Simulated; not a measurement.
# As₂ (triplet): correlated methods under varied settings, part 2 of 2

Gaussian basis; the settings change from run to run. The steps go on from the part before.

## 9. CASSCF(2,8)/cc-pVDZ

in.yaml reads:

```yaml
crystal:
  periodic: [false, false, false]
  atoms:
    - {symbol: As, position_ang: [0.000000, 0.000000, 0.000000]}
    - {symbol: As, position_ang: [0.000000, 0.000000, 2.089000]}
basis:
  gaussian: {orbitals: cc-pVDZ}
magnetization: {spin_polarized: false, initial_magnetization: 2}
correlation: {active_space: {window: {electrons: 2, orbitals: 8}, states: [{multiplicity: 3, weights: [0.5, 1]}], root: 1}}
output: {forces: true}
```

Launch:

```
$ dft run in.yaml --threads 1 --pin off --events-out ev --progress --plain --max-ram 2393MiB
```

Output:

```text
Functional definition: HF
  name "HF"
  cite "Fock, Z. Phys. 61, 126 (1930) doi:10.1007/BF01340294"
  parent pbe
  exchange = exact_x
  correlation = 0
1058 factors; integrals over basis functions are off by at most 1.5e-7 eV
mean field evaluation 1: about -121586.6790 eV, gradient 4.8e0 eV
mean field evaluation 2: about -121586.8003 eV, gradient 5.0e0 eV
mean field evaluation 4: about -121587.0033 eV, gradient 4.3e-1 eV
mean field evaluation 8: about -121587.0050 eV, gradient 8.1e-3 eV
mean field evaluation 16: about -121588.1291 eV, gradient 4.2e0 eV
mean field evaluation 32: about -121587.0050 eV, gradient 1.5e-2 eV
mean field evaluation 64: about -121587.6875 eV, gradient 1.4e-6 eV
mean field evaluation 96: about -121587.6875 eV, gradient 1.4e-6 eV
mean field evaluation 128: about -121587.7836 eV, gradient 2.2e0 eV
mean field evaluation 160: about -121587.6872 eV, gradient 2.1e-1 eV
mean field evaluation 192: about -121587.0050 eV, gradient 6.2e-5 eV
mean field -121588.37871372 eV, -4468.2905021660 hartree, gradient 2.9e-6 eV, S^2 2.000000; 15 other end points of the search recorded, 0 dependent functions left out
reference -121588.37871372 eV, -4468.2905021660 hartree; 34, 32 occupied and 20, 22 virtual orbitals, 1058 factors
state -121588.36853880 eV, -4468.2901282447 hartree
state -121587.77802773 eV, -4468.2684273631 hartree
the calculation of the forces begins
Total energy: -121587.77802773 eV, -4468.2684273631 hartree
Atom 0 at     0.000000     0.000000     0.000000 Å, force     0.000000    -0.000000    -4.586292 eV/Å
Atom 1 at     0.000000     0.000000     2.089000 Å, force    -0.000000     0.000000     4.586292 eV/Å
Dipole moment:     0.000000     0.000000     0.000000 e Å
```

Wall time 58 s (1 thread of Intel Xeon Platinum 8488C, shared host); peak memory 0.29 GiB.

From the report: 64 determinants; active occupations (of the averaged states) 1.00, 0.66, 0.34, 0.00, 0.00, 0.00, 0.00, 0.00.

## 10. CCSD(T)/def2-mTZVP

in.yaml reads:

```yaml
crystal:
  periodic: [false, false, false]
  atoms:
    - {symbol: As, position_ang: [0.000000, 0.000000, 0.000000]}
    - {symbol: As, position_ang: [0.000000, 0.000000, 2.089000]}
basis:
  gaussian: {orbitals: def2-mTZVP}
magnetization: {spin_polarized: true, initial_magnetization: 2}
hamiltonian: {xc: {name: B3LYP}}
correlation: {method: ccsd_t, electrons: outside_noble_gas, diis_vectors: 4}
scf: {lower_state_search: light}
```

Same command.

Output:

```text
Functional definition: B3LYP
  name "B3LYP"
  cite "Stephens, Devlin, Chabalowski & Frisch, J. Phys. Chem. 98, 11623 (1994) doi:10.1021/j100096a001"
  cite "Becke, Phys. Rev. A 38, 3098 (1988) doi:10.1103/PhysRevA.38.3098"
  cite "Lee, Yang & Parr, Phys. Rev. B 37, 785 (1988) doi:10.1103/PhysRevB.37.785"
  cite "Vosko, Wilk & Nusair, Can. J. Phys. 58, 1200 (1980) doi:10.1139/p80-159"
  parameter a0 = 0.2
  parameter ax = 0.72
  parameter ac = 0.81
  exchange = (1 - a0 - ax)*slater_x + ax*b88_x + a0*exact_x
  correlation = (1 - ac)*vwn_rpa_c + ac*lyp_c
746 factors; integrals over basis functions are off by at most 6.6e-4 eV
mean field evaluation 1: about -121681.8175 eV, gradient 9.4e0 eV
mean field evaluation 2: about -121681.8137 eV, gradient 9.4e0 eV
mean field evaluation 4: about -121682.0384 eV, gradient 7.2e-1 eV
mean field evaluation 8: about -121682.0396 eV, gradient 3.4e-3 eV
mean field evaluation 16: about -121682.5986 eV, gradient 2.6e-1 eV
mean field evaluation 32: about -121682.5357 eV, gradient 2.8e0 eV
mean field evaluation 64: about -121682.5992 eV, gradient 1.5e-6 eV
mean field evaluation 96: about -121682.0396 eV, gradient 5.8e-2 eV
mean field -121682.59916211 eV, -4471.7530397794 hartree, gradient 1.2e-6 eV, S^2 2.003688; 13 other end points of the search recorded, 0 dependent functions left out
28 core orbitals not correlated: weight in the atoms' cores, before any rotation towards them, 0.999 or more for the frozen orbitals, at most 0.000 for the correlated occupied ones
reference -121589.24062124 eV, -4468.3221766830 hartree; 6, 4 occupied and 38, 40 virtual orbitals, 746 factors
second order -4.74606798 eV of doubles, -0.25981517 eV of singles
cycle   1  -5.28520556 eV  change   -2.9e-1 eV  update   6.7e-2
cycle   2  -5.47148187 eV  change   -1.9e-1 eV  update   3.0e-2
cycle   3  -5.51523754 eV  change   -4.4e-2 eV  update   1.8e-2
cycle   4  -5.52942645 eV  change   -1.4e-2 eV  update   1.3e-2
cycle   5  -5.54350991 eV  change   -1.4e-2 eV  update   8.4e-3
cycle   6  -5.54863884 eV  change   -5.1e-3 eV  update   2.9e-3
cycle   7  -5.54984174 eV  change   -1.2e-3 eV  update   7.8e-4
cycle   8  -5.54966428 eV  change    1.8e-4 eV  update   3.1e-4
cycle   9  -5.54966557 eV  change   -1.3e-6 eV  update   1.5e-4
cycle  10  -5.54960302 eV  change    6.3e-5 eV  update   6.1e-5
cycle  11  -5.54959858 eV  change    4.4e-6 eV  update   2.5e-5
cycle  12  -5.54957526 eV  change    2.3e-5 eV  update   1.4e-5
cycle  13  -5.54956376 eV  change    1.2e-5 eV  update   1.0e-5
cycle  14  -5.54954679 eV  change    1.7e-5 eV  update   7.3e-6
cycle  15  -5.54954454 eV  change    2.3e-6 eV  update   3.3e-6
perturbative correction -0.30134180 eV, -0.0110741068 hartree
Total energy: -121595.09150757 eV, -4468.5371927899 hartree
```

Run time: 22 s. Hardware: 1 thread of Intel Xeon Platinum 8488C, shared host.

From the report: ⟨S²⟩ of the determinant 2.004 (pure triplet: 2.00); correlation -5.8509 eV; T1 0.014; largest double amplitude 0.17. The orbitals are Kohn-Sham ones, so correlation energy and T1 don't compare with those on Hartree-Fock orbitals.

## 11. The runs in one table

 † marks a result that the program doubts.

| level | correlated | functions | energy (eV) | time |
| --- | --- | --- | --- | --- |
| CISDTQ/STO-3G | outside noble gas | 36 | -120235.8823 | 4 s |
| HF (UHF)/aug-cc-pVDZ |  | 72 | -121588.7799 | 15 s |
| HF (UHF)/def2-SVP |  | 64 | -121575.1040 | 3.1 s |
| FCI/STO-3G | valence | 36 | -120235.9140 | 9 s |
| MRCISD+Q(8,6)/cc-pVDZ (mean of several states) | outside noble gas | 54 | -121593.5748 | 15 s |
| BCCD(T)/def2-SVPD (on PBE0 orbitals) | outside noble gas | 76 | -121580.4077 | 16 s |
| BCCD on ROHF/def2-mTZVP † | outside noble gas | 72 | -121595.1939 | 29 s |
| CASSCF(2,8)/cc-pVDZ (excited root 1 of an average) |  | 54 | -121587.7780 | 58 s |
| CCSD(T)/def2-mTZVP (on B3LYP orbitals) | outside noble gas | 72 | -121595.0915 | 22 s |

## 12. Outcome

This closing draws on all 2 parts.

| quantity | value |
| --- | --- |
| runs | 9 |
| quickest | HF (UHF)/def2-SVP, 3.1 s |
| slowest | CASSCF(2,8)/cc-pVDZ (excited root 1 of an average), 58 s |

Total energies in different bases, with other cores or another treatment of relativity can't be set against each other. «valence» and «outside noble gas» are the program's key words; the logs give how many orbitals each freezes, and for Ga to Kr the 3d shell needn't follow the word's plain sense. CASSCF(2,8)/cc-pVDZ (excited root 1 of an average) took 18 times as long as HF (UHF)/def2-SVP; the jobs differ in more than the method.
